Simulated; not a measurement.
# Sn2Pt: a shear that moves c along a, part 2 of 3

A series on Sn2Pt: a shear that moves c along a, +0 to +4.5 %; the cell is held and the atoms relax. Wanted: energy, stress and any gap along the series.

DFT r2SCAN, scalar-relativistic, plane waves, PAW.

## Step 3: The relaxation

The COD entry's cell or inner coordinates are ideal or old and differ from later refinements, so a difference from it is no clean test against experiment.

input.yaml

```yaml
crystal:
  lattice:
    - [0.0, 3.2125, 3.2125]
    - [3.2125, 0.0, 3.2125]
    - [3.2125, 3.2125, 0.0]
  atoms:
    - { symbol: Sn, position: [0.25, 0.25, 0.25] }
    - { symbol: Sn, position: [0.75, 0.75, 0.75] }
    - { symbol: Pt, position: [0.0, 0.0, 0.0] }
basis:
  ecutwfc: 500
kpoints:
  mp_grid: { grid: [12, 12, 12] }
hamiltonian:
  xc: r2scan
scf:
  occupations: { method: gaussian, width: 0.1 }
output:
  forces: true
  stress: true
  eigenvalues: true
  write_density: true
  write_potential: true
  elf: true
  volumetric_format: npy
relax:
  adjacent_minimum: "off"
  f_tol: 0.005
  max_steps: 80
  cell: { stress_tol: 0.05 }
```

The run is started by

```sh
dft run input.yaml --threads 1 --pin off --max-ram 2560MiB --backend cpu --events-out ev --progress --plain --runs-dir out
```

The log of the run:

```text
Warning: RAYON_NUM_THREADS=1 ignored (pool sized by the plan → 1); use --threads N
Engine: dft, aarch64-unknown-linux-gnu
Pseudopotentials: kind: paw
Pseudopotential: Sn, paw, valence charge 14, recommended cutoff 500 eV (meta_gga), Sn.paw
Pseudopotential: Pt, paw, valence charge 18, recommended cutoff 500 eV (meta_gga), Pt.paw
Functional definition: r2SCAN
  parameter k0 = 0.174
  parameter k1 = 0.065
  parameter a1 = 4.9479
  exchange = r2scan_x(k0 = k0, k1 = k1, a1 = a1)
  correlation = r2scan_c
Crystal: 3 atoms, lattice volume = 66.307 Å³
Basis set: ecut = 500 eV, 1687 PW (Γ), exchange–correlation on 144×144×144 points (64 copies of the dense FFT grid, shifted against one another)
Bands: 28, of which v1, the nominal top of the filled ones, is band 23 counted from 1 (22 counted from 0)
Symmetry: 48 space group operations
Space group: Fm-3m (ITA 225), of the structure as read, at distance tolerance 4.0e-5 Å
k-points: 72 of 1728
Non-local potential: Sn, projectors of the file, l = 0: 2, l = 1: 2, l = 2: 2, l = 3: 2
Non-local potential: Pt, projectors of the file, l = 0: 3, l = 1: 2, l = 2: 2, l = 3: 1
PAW form: soft (Blöchl's): semilocal exchange-correlation on the pseudo side does not see the compensation charge
PAW frozen core: Sn, regenerated for the run's functional (the file was generated under x = pbe(κ = 0.804, μ = 0.2195149727645171), c = pbe(β = 0.06672455060314922))
PAW frozen core: Pt, regenerated for the run's functional (the file was generated under x = pbe(κ = 0.804, μ = 0.2195149727645171), c = pbe(β = 0.06672455060314922))
PAW one-centre angular grid: Sn, 590 points (default); XC on 249 of its mesh's 2787 points in the sphere
PAW one-centre angular grid: Pt, 590 points (default); XC on 160 Gauss nodes
Initial density: superposition of atomic densities (neutral atoms: chi_scale 0, normalization atom), corrected by the library's trained network
Initial wavefunctions: pseudopotential atomic-orbital guess
Functional: x = r2scan, c = r2scan; τ floored in thin density (d = 2e-4 eV/Å³)
SCF iter   1: F=—  HF=-24615.377173 eV  |F-HF|=—  |Δ(HF+E_count)|=         —  Δρ=1.22e-2  dr2=1.61e-1  dr2_τ=2.95e-2  ethr=1.77e-3  ⟨swp⟩=6.2  Hψ=8696  notcnv=0
preconditioner: auto → LDOS  [metal: Δε(μ)=0.045 eV  Ē_g=17.975 eV  σ=0.100 eV  W_gap=0.24  n_scr=14 (ndim 8)  ℏωp=28.1 eV  f_vac=0.042  D(μ)=1.16/eV (n_scr^D=8)  β→1.0]
SCF iter   2: F=—  HF=-24615.375118 eV  |F-HF|=—  |Δ(HF+E_count)|=   2.06e-3  Δρ=8.04e-3  dr2=4.80e-2  dr2_τ=1.75e-2  ethr=3.49e-4  ⟨swp⟩=2.0  Hψ=3399  notcnv=0  defer=54
SCF iter   3: F=—  HF=-24615.366351 eV  |F-HF|=—  |Δ(HF+E_count)|=   8.77e-3  Δρ=1.38e-3  dr2=1.71e-3  dr2_τ=2.14e-4  ethr=1.04e-4  ⟨swp⟩=2.0  Hψ=3777  notcnv=0  defer=54
SCF iter   4: F=—  HF=-24615.366118 eV  |F-HF|=—  |Δ(HF+E_count)|=   2.34e-4  Δρ=1.49e-4  dr2=1.75e-5  dr2_τ=1.01e-6  ethr=3.71e-6  ⟨swp⟩=2.0  Hψ=2408  notcnv=0  defer=54
SCF iter   5: F=—  HF=-24615.366124 eV  |F-HF|=—  |Δ(HF+E_count)|=   5.65e-6  Δρ=3.47e-5  dr2=4.26e-7  dr2_τ=2.55e-8  ethr=3.79e-8  ⟨swp⟩=2.8  Hψ=3534  notcnv=0  defer=54
SCF iter   6: F=-24615.366124 eV  HF=-24615.366124 eV  |F-HF|=2.15e-8  |Δ(HF+E_count)|=   2.61e-7  Δρ=7.93e-6  dr2=2.92e-8  dr2_τ=1.85e-9  ethr=2.17e-10  ⟨swp⟩=12.5  Hψ=15139  notcnv=0
SCF 1 converged in 6 iterations: F = -24615.366124 eV  dr2 = 2.92e-8
relax step   1: F+E_penalty+E_count = -24615.36612391 eV  Δ(F+E_penalty+E_count) = +0.000e0 eV  max|allowed force component| = 1.234e-17 eV/Å  Δτ_max = 0.0000 Å  P = +2.873 GPa  Ω = 66.307 Å³  (6 SCF iters, dr2 threshold 1.00e-7 eV, accepted)
Crystal: 3 atoms, lattice volume = 70.907 Å³
Basis set: ecut = 500 eV, 1807 PW (Γ), exchange–correlation on 144×144×144 points (64 copies of the dense FFT grid, shifted against one another)
Initial density: handed on by an earlier stage of this run
Initial wavefunctions: those handed on with the density
iter 1 solved again at ethr=1.26e-4 eV; its pass at ethr=3.10e-3 eV (dr2=5.81e-2 eV) is discarded
SCF iter   1: F=—  HF=-24615.095309 eV  |F-HF|=—  |Δ(HF+E_count)|=         —  Δρ=7.50e-3  dr2=5.94e-2  dr2_τ=1.67e-1  ethr=1.26e-4  ⟨swp⟩=1.0  Hψ=10292  notcnv=0
preconditioner: auto → LDOS  [metal: Δε(μ)=0.032 eV  Ē_g=17.550 eV  σ=0.100 eV  W_gap=0.18  n_scr=14 (ndim 8)  ℏωp=27.2 eV  f_vac=0.054  D(μ)=1.24/eV (n_scr^D=8)  β→1.0]
SCF iter   2: F=—  HF=-24615.354391 eV  |F-HF|=—  |Δ(HF+E_count)|=   2.59e-1  Δρ=8.12e-3  dr2=5.97e-2  dr2_τ=1.21e-2  ethr=1.26e-4  ⟨swp⟩=2.0  Hψ=4012  notcnv=0
SCF iter   3: F=—  HF=-24615.343495 eV  |F-HF|=—  |Δ(HF+E_count)|=   1.09e-2  Δρ=7.97e-4  dr2=2.82e-4  dr2_τ=3.18e-5  ethr=1.26e-4  ⟨swp⟩=2.0  Hψ=3101  notcnv=0
SCF iter   4: F=—  HF=-24615.343745 eV  |F-HF|=—  |Δ(HF+E_count)|=   2.50e-4  Δρ=3.80e-4  dr2=1.35e-4  dr2_τ=1.31e-5  ethr=6.14e-7  ⟨swp⟩=2.0  Hψ=3652  notcnv=0
SCF iter   5: F=—  HF=-24615.343723 eV  |F-HF|=—  |Δ(HF+E_count)|=   2.17e-5  Δρ=1.05e-4  dr2=1.03e-5  dr2_τ=2.33e-7  ethr=2.94e-7  ⟨swp⟩=2.2  Hψ=2475  notcnv=0
SCF iter   6: F=-24615.343721 eV  HF=-24615.343721 eV  |F-HF|=1.44e-7  |Δ(HF+E_count)|=   2.00e-6  Δρ=1.56e-5  dr2=2.18e-7  dr2_τ=9.42e-9  ethr=6.52e-10  ⟨swp⟩=10.4  Hψ=14882  notcnv=0
SCF 2 converged in 6 iterations: F = -24615.343721 eV  dr2 = 2.18e-7
relax step   2: F+E_penalty+E_count = -24615.34372082 eV  Δ(F+E_penalty+E_count) = +2.240e-2 eV  max|allowed force component| = 1.665e-16 eV/Å  Δτ_max = 0.0000 Å  P = -3.941 GPa  Ω = 70.907 Å³  energy of the carried Pulay correction = -6.109e-4 eV  (6 SCF iters, dr2 threshold 3.00e-7 eV, rejected (line search))
Crystal: 3 atoms, lattice volume = 68.172 Å³
Basis set: ecut = 500 eV, 1759 PW (Γ), exchange–correlation on 144×144×144 points (64 copies of the dense FFT grid, shifted against one another)
iter 1 solved again at ethr=3.16e-5 eV; its pass at ethr=3.10e-3 eV (dr2=1.46e-2 eV) is discarded
SCF iter   1: F=—  HF=-24615.311460 eV  |F-HF|=—  |Δ(HF+E_count)|=         —  Δρ=3.78e-3  dr2=1.49e-2  dr2_τ=5.57e-2  ethr=3.16e-5  ⟨swp⟩=1.2  Hψ=10079  notcnv=0
preconditioner: auto → LDOS  [metal: Δε(μ)=0.023 eV  Ē_g=17.805 eV  σ=0.100 eV  W_gap=0.13  n_scr=14 (ndim 8)  ℏωp=27.7 eV  f_vac=0.042  D(μ)=1.29/eV (n_scr^D=8)  β→1.0]
SCF iter   2: F=—  HF=-24615.381799 eV  |F-HF|=—  |Δ(HF+E_count)|=   7.03e-2  Δρ=2.73e-3  dr2=6.16e-3  dr2_τ=1.86e-3  ethr=3.16e-5  ⟨swp⟩=2.0  Hψ=3963  notcnv=0
SCF iter   3: F=—  HF=-24615.380780 eV  |F-HF|=—  |Δ(HF+E_count)|=   1.02e-3  Δρ=3.34e-4  dr2=6.30e-5  dr2_τ=1.27e-5  ethr=1.34e-5  ⟨swp⟩=2.0  Hψ=2496  notcnv=0
SCF iter   4: F=—  HF=-24615.380817 eV  |F-HF|=—  |Δ(HF+E_count)|=   3.72e-5  Δρ=9.07e-5  dr2=6.23e-6  dr2_τ=5.56e-7  ethr=1.37e-7  ⟨swp⟩=2.0  Hψ=3599  notcnv=0
SCF iter   5: F=—  HF=-24615.380815 eV  |F-HF|=—  |Δ(HF+E_count)|=   2.06e-6  Δρ=3.20e-5  dr2=5.74e-7  dr2_τ=3.68e-8  ethr=1.35e-8  ⟨swp⟩=2.0  Hψ=3386  notcnv=0
SCF iter   6: F=—  HF=-24615.380818 eV  |F-HF|=—  |Δ(HF+E_count)|=   2.80e-6  Δρ=6.69e-6  dr2=2.73e-8  dr2_τ=1.16e-9  ethr=1.25e-9  ⟨swp⟩=2.0  Hψ=3383  notcnv=0
SCF iter   7: F=—  HF=-24615.380818 eV  |F-HF|=—  |Δ(HF+E_count)|=   2.04e-8  Δρ=2.22e-6  dr2=4.43e-9  dr2_τ=3.12e-10  ethr=5.94e-11  ⟨swp⟩=2.0  Hψ=2670  notcnv=0
SCF iter   8: F=—  HF=-24615.380818 eV  |F-HF|=—  |Δ(HF+E_count)|=  3.78e-10  Δρ=4.82e-7  dr2=2.20e-10  dr2_τ=5.31e-12  ethr=9.64e-12  ⟨swp⟩=2.0  Hψ=2343  notcnv=0
SCF iter   9: F=-24615.380818 eV  HF=-24615.380818 eV  |F-HF|=7.28e-12  |Δ(HF+E_count)|=  3.64e-11  Δρ=5.52e-8  dr2=2.61e-12  dr2_τ=1.66e-13  ethr=1.00e-12  ⟨swp⟩=6.2  Hψ=8611  notcnv=0
the search or the solves at the SCF's close seem to have found levels that the self-consistency loop had missed (the run counts 1). By its estimate they hold under 1e-12 electrons; where the run keeps them, the occupations were computed again with them
SCF 3 converged in 9 iterations: F = -24615.380818 eV  dr2 = 2.61e-12
relax step   3: F+E_penalty+E_count = -24615.38081771 eV  Δ(F+E_penalty+E_count) = -1.469e-2 eV  max|allowed force component| = 1.187e-16 eV/Å  Δτ_max = 0.0000 Å  P = -0.219 GPa  Ω = 68.172 Å³  energy of the carried Pulay correction = -2.527e-4 eV  (9 SCF iters, accepted)
Crystal: 3 atoms, lattice volume = 68.036 Å³
iter 1 solved again at ethr=9.52e-8 eV; its pass at ethr=3.10e-3 eV (dr2=4.38e-5 eV) is discarded
SCF iter   1: F=—  HF=-24615.380738 eV  |F-HF|=—  |Δ(HF+E_count)|=         —  Δρ=2.02e-4  dr2=4.14e-5  dr2_τ=1.45e-4  ethr=9.52e-8  ⟨swp⟩=2.0  Hψ=9631  notcnv=0
preconditioner: auto → LDOS  [metal: Δε(μ)=0.016 eV  Ē_g=17.803 eV  σ=0.100 eV  W_gap=0.09  n_scr=14 (ndim 8)  ℏωp=27.8 eV  f_vac=0.047  D(μ)=1.28/eV (n_scr^D=8)  β→1.0]
SCF iter   2: F=—  HF=-24615.380936 eV  |F-HF|=—  |Δ(HF+E_count)|=   1.98e-4  Δρ=1.58e-4  dr2=2.04e-5  dr2_τ=5.71e-6  ethr=9.01e-8  ⟨swp⟩=2.0  Hψ=3616  notcnv=0
SCF iter   3: F=—  HF=-24615.380933 eV  |F-HF|=—  |Δ(HF+E_count)|=   3.51e-6  Δρ=1.66e-5  dr2=1.35e-7  dr2_τ=2.80e-8  ethr=4.43e-8  ⟨swp⟩=2.0  Hψ=2474  notcnv=0
SCF iter   4: F=-24615.380933 eV  HF=-24615.380933 eV  |F-HF|=1.77e-8  |Δ(HF+E_count)|=   1.35e-7  Δρ=5.39e-6  dr2=2.52e-8  dr2_τ=2.64e-9  ethr=2.60e-10  ⟨swp⟩=9.4  Hψ=13773  notcnv=0
SCF 4 converged in 4 iterations: F = -24615.380933 eV  dr2 = 2.52e-8
relax step   4: F+E_penalty+E_count = -24615.38093289 eV  Δ(F+E_penalty+E_count) = -1.152e-4 eV  max|allowed force component| = 1.110e-16 eV/Å  Δτ_max = 0.0000 Å  P = -0.011 GPa  Ω = 68.036 Å³  energy of the carried Pulay correction = -2.346e-4 eV  (4 SCF iters, dr2 threshold 1.19e-7 eV, accepted)
Initial wavefunctions: pseudopotential atomic-orbital guess (no wavefunctions were taken with the density)
iter 1 solved again at ethr=1.38e-8 eV; its pass at ethr=3.10e-3 eV (dr2=6.35e-6 eV) is discarded
SCF iter   1: F=—  HF=-24615.381099 eV  |F-HF|=—  |Δ(HF+E_count)|=         —  Δρ=1.18e-4  dr2=2.92e-7  dr2_τ=1.30e-6  ethr=1.38e-8  ⟨swp⟩=4.0  Hψ=14947  notcnv=0
preconditioner: auto → LDOS  [metal: Δε(μ)=0.014 eV  Ē_g=17.803 eV  σ=0.100 eV  W_gap=0.08  n_scr=14 (ndim 8)  ℏωp=27.8 eV  f_vac=0.047  D(μ)=1.28/eV (n_scr^D=8)  β→1.0]
SCF iter   2: F=—  HF=-24615.381185 eV  |F-HF|=—  |Δ(HF+E_count)|=   8.63e-5  Δρ=6.69e-6  dr2=2.36e-8  dr2_τ=9.66e-9  ethr=6.34e-10  ⟨swp⟩=2.0  Hψ=3678  notcnv=0
SCF iter   3: F=—  HF=-24615.381185 eV  |F-HF|=—  |Δ(HF+E_count)|=   9.61e-9  Δρ=3.12e-6  dr2=7.16e-9  dr2_τ=2.05e-9  ethr=5.14e-11  ⟨swp⟩=2.0  Hψ=3669  notcnv=0
SCF iter   4: F=—  HF=-24615.381185 eV  |F-HF|=—  |Δ(HF+E_count)|=  4.66e-10  Δρ=9.96e-7  dr2=6.60e-10  dr2_τ=7.43e-12  ethr=1.56e-11  ⟨swp⟩=2.0  Hψ=2256  notcnv=0
SCF iter   5: F=-24615.381185 eV  HF=-24615.381185 eV  |F-HF|=1.09e-11  |Δ(HF+E_count)|=  1.46e-10  Δρ=1.73e-7  dr2=1.96e-11  dr2_τ=6.47e-13  ethr=1.00e-12  ⟨swp⟩=5.1  Hψ=10286  notcnv=0
SCF 5 converged in 5 iterations: F = -24615.381185 eV  dr2 = 1.96e-11
relax step   5: F+E_penalty+E_count = -24615.38118537 eV  Δ(F+E_penalty+E_count) = -2.525e-4 eV  max|allowed force component| = 1.357e-16 eV/Å  Δτ_max = 0.0000 Å  P = -0.008 GPa  Ω = 68.036 Å³  stress off target by 7.78e-3 GPa  SCF on the basis re-selected at this cell (its energy is not comparable with the rows above)  (5 SCF iters)
basis re-selected at this cell: Δ(F+E_penalty+E_count) = -2.525e-4 eV, ΔP = +0.003 GPa vs the last step (what re-selecting the basis moved, of the pressure what is left beyond the Pulay correction that the steps carried, after the strain that the cell walked since its last selection, with what the two solves' SCF thresholds leave and, on support functions, any second-order correction that the steps lacked; it is no measure of the basis error at this ecutwfc). This SCF's stress stands 7.78e-3 GPa from its target on what of the cell is left free (relax.cell.stress_tol is 5.00e-2 GPa) and its largest allowed force component is 1.36e-16 eV/Å (relax.f_tol is 5.00e-3 eV/Å): within both
SCF converged after 5 iterations
Free energy (F): -24615.381185 eV
Harris-Foulkes:  -24615.381185 eV  (|F-HF|=1.09e-11)
Internal energy: -24615.374770 eV  (E = F + TS)
E sigma→0 (E₀):  -24615.377978 eV
Entropy (-TS):   -0.006416 eV (-2.139 meV/atom)
Fermi energy:    14.082643 eV
--- Per-component energies (eV) ---
  E_band       = -420.945263
  E_kinetic    = 1013.229815
  E_local      = -3861.820470  (includes V_loc(G=0)·N_el)
  E_nonlocal   = 136.090951
  E_hartree    = 1918.313635
  E_xc         = -999.998106
  E_vxc        = -548.342964  (∫ρ·V_xc dr)
  E_paw        = -17802.528093  (= ΣΔE_a)
  E_vpaw       = -1032.065982  (= ΣTr[D̂ρ^β])
  E_aug_tail   = 0.000145  (compensation charges beyond the density's cutoff)
  E_vtau       = 35.335689  (kinetic-family band-sum trace: ∫τ·v_τ [+ j·A + Jᵃ·Aᵃ] dr)
  E_ewald      = -5019.901791
  E_core_change = 1.239145  (= ΣΔE_core)
  E_smearing   = -0.006416  (= −TS)
  E_closure    = 0.000000  (closes the sum)
  Σ components = -24615.381185   (vs F -24615.381185, Δ=0.00e0)
--- Forces (eV/Å), atoms counted from 1 ---
  atom   1  Sn     0.00000000     0.00000000     0.00000000
  atom   2  Sn    -0.00000000    -0.00000000    -0.00000000
  atom   3  Pt    -0.00000000     0.00000000     0.00000000
  max |Σ_I F_I| component: 1.30e-16 eV/Å
--- Stress (GPa, compression-positive) ---
       -0.007775       0.000000       0.000000
        0.000000      -0.007775       0.000000
        0.000000       0.000000      -0.007775
  P = ⅓ Tr σ = -0.0078 GPa (-0.078 kbar)
--- Band table (eV; the first three rows and the last of 72) ---
  k-point 0: bands = ["-86.9878", "-40.6152", "-40.6152", "-40.6152", "-8.6456", "-8.6456", "-8.5447", "-8.5447", "-8.5447", "-8.4041", "-8.4041", "-8.4041", "-8.2882", "-8.2882", "1.9220", "8.5966", "8.5966", "8.5966", "10.2805", "10.2805", "11.2269", "16.5312", "16.5312", "16.5312", "16.8421", "16.8421", "16.8421", "18.3588"]
  k-point 1: bands = ["-86.9878", "-40.6153", "-40.6152", "-40.6152", "-8.6396", "-8.6396", "-8.5438", "-8.5422", "-8.5422", "-8.4063", "-8.4063", "-8.4055", "-8.2945", "-8.2945", "2.0071", "8.3384", "8.6343", "8.6343", "10.2616", "10.2616", "11.4947", "15.1974", "15.9900", "15.9900", "17.1778", "17.1778", "17.2630", "18.2488"]
  k-point 2: bands = ["-86.9878", "-40.6154", "-40.6152", "-40.6152", "-8.6220", "-8.6220", "-8.5405", "-8.5348", "-8.5348", "-8.4128", "-8.4128", "-8.4105", "-8.3129", "-8.3129", "2.2597", "7.7732", "8.7376", "8.7376", "10.2190", "10.2190", "11.9380", "13.8469", "15.2792", "15.2792", "16.9733", "17.2622", "17.2622", "18.3942"]
  k-point 71: bands = ["-86.9878", "-40.6157", "-40.6157", "-40.6154", "-8.5638", "-8.5638", "-8.5308", "-8.5110", "-8.4686", "-8.4686", "-8.4405", "-8.4248", "-8.3748", "-8.3748", "5.7031", "5.7031", "7.5910", "8.5011", "10.0266", "10.2522", "10.2522", "10.4107", "11.7367", "16.3453", "16.3453", "18.5694", "19.3616", "20.8037"]
--- Relaxed structure (4 steps of the walk, 3 accepted, 1 SCFs on fresh bases) ---
  F+E_penalty+E_count = -24615.38118537 eV   max|allowed force component| = 1.357e-16 eV/Å   (the final SCF, on the basis selected at the relaxed cell)
  cell:  # Å, volume = 68.0364 Å³
    - [8.916901057567281e-35, 3.2401901465285645, 3.2401901465285645]
    - [3.2401901465285645, 1.0190744065791179e-34, 3.2401901465285645]
    - [3.2401901465285645, 3.2401901465285645, 2.4203017156254052e-34]
  atoms:
    - { symbol: Sn, position: [0.25, 0.25, 0.25] }
    - { symbol: Sn, position: [0.75, 0.75, 0.75] }
    - { symbol: Pt, position: [1.1516653066712475e-34, -9.382975815310705e-35, -1.2474205784414733e-34] }
```

Run time: 86 s. Hardware: 1 thread of Arm Neoverse V2, shared host; peak memory 0.65 GiB.

The steps of the relaxation:

| step | energy from step 1 (eV/cell) | largest force component (eV/Å) | pressure (GPa) | volume (Å³) |
| --- | --- | --- | --- | --- |
| 1 | 0.0000 | 0.0000 | 2.87 | 66.31 |
| 2 | 0.0224 | 0.0000 | -3.94 | 70.91 |
| 3 | -0.0147 | 0.0000 | -0.22 | 68.17 |
| 4 | -0.0148 | 0.0000 | -0.01 | 68.04 |
| 5 | -0.0151 | 0.0000 | -0.01 | 68.04 |

Step 1 is the start. Step 5 repeats the geometry before it on a plane-wave basis chosen anew for that cell, so its energy need not be comparable with the rows above. Step 2 was tried and not accepted.

Lengths and angles in the start's conventional setting:

|  | before | after | change |
| --- | --- | --- | --- |
| a (Å) | 6.425 | 6.480 | +0.9 % |
| b (Å) | 6.425 | 6.480 | +0.9 % |
| c (Å) | 6.425 | 6.480 | +0.9 % |
| volume (Å³/atom) | 22.10 | 22.68 | +2.6 % |
| shortest distance (Å) | 2.782 | 2.806 | +0.9 % |
| space group (0.01 Å) | Fm-3m | Fm-3m | same |

The run keeps the 48 symmetry operations of the start, so it could not have lowered the symmetry.

Axes a, b and c in the maps are those of this run's conventional cell (a, b, c = 6.480, 6.480, 6.480 Å).

Density in a lattice plane of the grid's cell (edges 6.48 and 6.48 Å, at 0.250 of the third edge), which holds Sn.

Ten even steps from '0' (0.13 e/Å³) to '9' (15.55 e/Å³):
```
000000000000000000000000
000000000000000000000000
000001110000000001110000
000014641000000014641000
000027972000000027972000
000014641000000014641000
000001110000000001110000
000000000000000000000000
000000000000000000000000
000000000000000000000000
000000000000000000000000
000000000000000000000000
000001110000000001110000
000014641000000014641000
000027972000000027972000
000014641000000014641000
000001110000000001110000
000000000000000000000000
000000000000000000000000
000000000000000000000000
```
Columns run along the first of these edges and rows up along the second, over one cell in 24 and 20 even steps from the bottom left corner. Atoms in the plane (fractional): Sn at (0.25, 0.25), Sn at (0.75, 0.75), Sn at (0.25, 0.75), Sn at (0.75, 0.25).

ELF in the same plane.

Ten even steps from ' ' (0.00) to '@' (0.35):
```
##%%%%@@@@@@@@@@@@@@%%%%##%%%%@@@@@@@@@@@@@@%%%%
%%@@@@@@%%%%%%%%%%@@@@@@%%@@@@@@%%%%%%%%%%@@@@@@
@@@@@@%%%%**==**##%%@@@@@@@@@@%%##**==**##%%@@@@
@@@@%%%%==..  ..==%%%%@@@@@@%%%%==..  ..==%%%%@@
@@@@%%%%::      ::%%%%@@@@@@%%%%::      ::%%%%@@
@@@@%%%%==..  ..==%%%%@@@@@@%%%%==..  ..==%%%%@@
@@@@@@%%##**==**##%%@@@@@@@@@@%%##**==**%%%%@@@@
%%@@@@@@%%%%%%%%%%@@@@@@%%@@@@@@%%%%%%%%%%@@@@@@
##%%%%@@@@@@@@@@@@@@%%%%##%%%%@@@@@@@@@@@@@@%%%%
####%%%%@@@@@@@@@@%%%%######%%%%@@@@@@@@@@%%%%##
##%%%%@@@@@@@@@@@@@@%%%%##%%%%@@@@@@@@@@@@@@%%%%
%%@@@@@@%%%%%%%%%%@@@@@@%%@@@@@@%%%%%%%%%%@@@@@@
@@@@@@%%##**==**##%%@@@@@@@@@@%%%%**==**##%%@@@@
@@@@%%%%==..  ..==%%%%@@@@@@%%%%==..  ..==%%%%@@
@@@@%%%%::      ::%%%%@@@@@@%%%%::      ::%%%%@@
@@@@%%%%==..  ..==%%%%@@@@@@%%%%==..  ..==%%%%@@
@@@@@@%%##**==**%%%%@@@@@@@@@@%%##**==**##%%@@@@
%%@@@@@@%%%%%%%%%%@@@@@@%%@@@@@@%%%%%%%%%%@@@@@@
##%%%%@@@@@@@@@@@@@@%%%%##%%%%@@@@@@@@@@@@@@%%%%
####%%%%@@@@@@@@@@%%%%######%%%%@@@@@@@@@@%%%%##
```
Columns run along the first of these edges and rows up along the second, over one cell in 24 and 20 even steps from the bottom left corner. Atoms in the plane (fractional): Sn at (0.25, 0.25), Sn at (0.75, 0.75), Sn at (0.25, 0.75), Sn at (0.75, 0.25).

Both are smooth fields of the valence electrons: close to the nuclei they are not physical.

## Step 4: Reference cell for the strains

input.yaml

```yaml
crystal:
  lattice:
    - [3.2401901465, 3.2401901465, 0.0]
    - [-3.2401901465, 3.2401901465, 0.0]
    - [0.0, 0.0, 6.4803802931]
  atoms:
    - { symbol: Sn, position: [0.0, 0.5, 0.75] }
    - { symbol: Sn, position: [0.5, 0.0, 0.75] }
    - { symbol: Sn, position: [0.5, 0.0, 0.25] }
    - { symbol: Sn, position: [0.0, 0.5, 0.25] }
    - { symbol: Pt, position: [0.0, 0.0, 0.0] }
    - { symbol: Pt, position: [0.5, 0.5, 0.5] }
basis:
  ecutwfc: 500
kpoints:
  mp_grid: { grid: [8, 8, 6] }
hamiltonian:
  xc: r2scan
scf:
  occupations: { method: gaussian, width: 0.1 }
output:
  forces: true
  stress: true
  eigenvalues: true
```

The run is started by

```sh
dft run input.yaml --threads 1 --pin off --max-ram 2560MiB --backend cpu --events-out ev --progress --plain --runs-dir out
```

The log of the run, shortened:

```text
Warning: RAYON_NUM_THREADS=1 ignored (pool sized by the plan → 1); use --threads N
[...]
[... 4 set-up lines as earlier in the session ...]
[...]
Crystal: 6 atoms, lattice volume = 136.073 Å³
[...]
  atom   3  Sn    -0.00000000    -0.00000000     0.00000000
  atom   4  Sn    -0.00000000    -0.00000000    -0.00000000
  atom   5  Pt     0.00000000    -0.00000000     0.00000000
  atom   6  Pt     0.00000000    -0.00000000    -0.00000000
[...]
--- Stress (GPa, compression-positive) ---
       -0.183264      -0.000000      -0.000000
       -0.000000      -0.183264      -0.000000
       -0.000000      -0.000000       0.422069
  P = ⅓ Tr σ = 0.0185 GPa (0.185 kbar)
--- Band table (eV; the first three rows and the last of 60) ---
[...]
```

Run time: 56 s. Hardware: 1 thread of Arm Neoverse V2, shared host; peak memory 0.85 GiB.

The crystal is set up in a cell of 6 atoms whose axes suit the strains; its energy is the zero of the series.

(Part 2 of 3 ends here.)
